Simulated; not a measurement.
# Molecular dynamics of Sr4Ga4Ge4H3, charge -1

The input (input.yaml):

```yaml
accuracy: low
crystal:
  lattice:
    - [-2.13216, 3.69301, 5.018791]
    - [4.264321, 0.0, 5.018791]
    - [4.264321, 7.386021, 0.0]
  atoms:
    - { symbol: Sr, position: [0.01788208, -0.004441, 0.02938531] }
    - { symbol: Ga, position: [0.12563003, 0.479266, 0.07407273] }
    - { symbol: Ge, position: [0.41047358, 0.12326059, 0.16125527] }
    - { symbol: H, position: [0.21356984, 0.67854658, 0.06763202] }
    - { symbol: Sr, position: [0.02784453, -0.02405121, 0.52302768] }
    - { symbol: Ga, position: [0.08236976, 0.41811309, 0.62703508] }
    - { symbol: Ge, position: [0.38826737, 0.04685217, 0.6629382] }
    - { symbol: H, position: [0.27267201, 0.59737679, 0.53768805] }
    - { symbol: Sr, position: [0.47244337, 0.51112959, 0.26340342] }
    - { symbol: Ga, position: [0.6653804, 0.90974152, 0.38928213] }
    - { symbol: Ge, position: [0.90399074, 0.52443789, 0.40119397] }
    - { symbol: H, position: [0.83222949, 0.09371289, 0.3063945] }
    - { symbol: Sr, position: [0.53006352, 0.51416654, 0.75647946] }
    - { symbol: Ga, position: [0.64036826, 1.00091825, 0.86101815] }
    - { symbol: Ge, position: [0.86361095, 0.62776794, 0.87606474] }
total_charge: -1
basis:
  ecutwfc: 420.0
kpoints:
  mp_grid: { grid: [2, 2, 1] }
hamiltonian:
  xc: pbe
scf:
  occupations: { method: fermi_dirac, width: 0.05 }
  lower_state_search: "off"
md:
  timestep: 0.5
  n_steps: 280
  ensemble: nvt_langevin
  temperature: 1920.0
  initial_velocities: maxwell_boltzmann
  seed: 80636
  friction: 0.005
```

Run as:

```bash
$ dft run input.yaml --threads 1 --pin off --max-ram 3072MiB --backend cpu --events-out ev --progress --plain --runs-dir out
```

It goes on from the last frame of an earlier run, with new velocities.

Output, in part (step lines):

```
md step     0: t =     0.00 fs  T =  1792.0 K  F+E_penalty+E_count = -46531.45095667 eV  E_kin = 3.474509 eV  (11 SCF iters)
md step     1: t =     0.50 fs  T =  1757.7 K  F+E_penalty+E_count = -46531.43430845 eV  E_kin = 3.408088 eV  (7 SCF iters)
md step     2: t =     1.00 fs  T =  1770.6 K  F+E_penalty+E_count = -46531.41020350 eV  E_kin = 3.432940 eV  (7 SCF iters)
md step     3: t =     1.50 fs  T =  1797.0 K  F+E_penalty+E_count = -46531.37689417 eV  E_kin = 3.484205 eV  (9 SCF iters)
md step     4: t =     2.00 fs  T =  1783.4 K  F+E_penalty+E_count = -46531.33991661 eV  E_kin = 3.457888 eV  (8 SCF iters)
md step     5: t =     2.50 fs  T =  1784.0 K  F+E_penalty+E_count = -46531.30663077 eV  E_kin = 3.458931 eV  (5 SCF iters)
md step     6: t =     3.00 fs  T =  1712.1 K  F+E_penalty+E_count = -46531.28518490 eV  E_kin = 3.319590 eV  (6 SCF iters)
md step     7: t =     3.50 fs  T =  1766.4 K  F+E_penalty+E_count = -46531.28247177 eV  E_kin = 3.424831 eV  (6 SCF iters)
[... lines left out ...]
md step   279: t =   139.50 fs  T =  1534.4 K  F+E_penalty+E_count = -46530.51516735 eV  E_kin = 2.975016 eV  (4 SCF iters)
md step   280: t =   140.00 fs  T =  1545.7 K  F+E_penalty+E_count = -46530.52510708 eV  E_kin = 2.996999 eV  (7 SCF iters)
```

The steps, from the saved trajectory:

```tsv
time (fs)	T (K)	potential energy less start (eV)
0.0	1792	0.000
4.5	1892	0.116
9.0	1929	-0.067
13.5	1762	0.448
18.0	1518	0.834
22.5	1524	1.071
27.0	1510	1.284
31.5	1413	1.696
36.0	1178	2.009
40.5	1026	2.092
45.0	1014	2.081
49.5	902	2.219
54.0	983	2.130
58.5	1093	2.188
63.0	1153	2.172
67.5	1207	2.151
72.0	1157	2.400
76.5	1245	2.336
81.0	1133	2.283
85.5	1137	2.233
90.0	1215	2.207
94.5	1491	2.068
99.0	1491	1.988
103.5	1303	1.839
108.0	1473	1.514
112.5	1460	1.501
117.0	1367	1.548
121.5	1314	1.527
126.0	1493	1.416
130.5	1571	1.283
135.0	1630	1.120
139.5	1534	0.936
```

The run went to its last step. The mean temperature of the second half is 29 % below the set value. A run of 0.14 ps of so small a system gives no equilibrium averages. Limits of this set-up: coarse k mesh, low accuracy level, charged cell in a uniform background, uncorrected.

Mean squared displacements from the first frame to the last, about the centre of mass: Sr 0.17 Å², Ga 0.15 Å², Ge 0.21 Å², H 1.29 Å².

Last frame:

```xyz
15
Lattice="-2.1322 3.6930 5.0188 4.2643 0.0000 5.0188 4.2643 7.3860 0.0000" Properties=species:S:1:pos:R:3
Sr -0.106 0.197 0.345
Ga 2.248 1.462 2.652
Ge 0.369 2.616 1.882
H 1.804 1.825 5.811
Sr 2.571 4.028 -0.438
Ga 4.449 5.197 2.634
Ge 2.202 6.401 2.317
H 4.613 5.094 4.367
Sr 2.546 3.704 4.841
Ga 4.159 4.944 7.744
Ge 2.016 6.320 6.685
H -0.437 5.191 4.357
Sr 4.253 7.477 5.369
Ga 6.809 8.883 8.308
Ge 4.825 10.060 7.373
```

Time of the run: 26 min on 1 thread of Arm Neoverse V1 (shared host), peak memory 0.76 GiB.
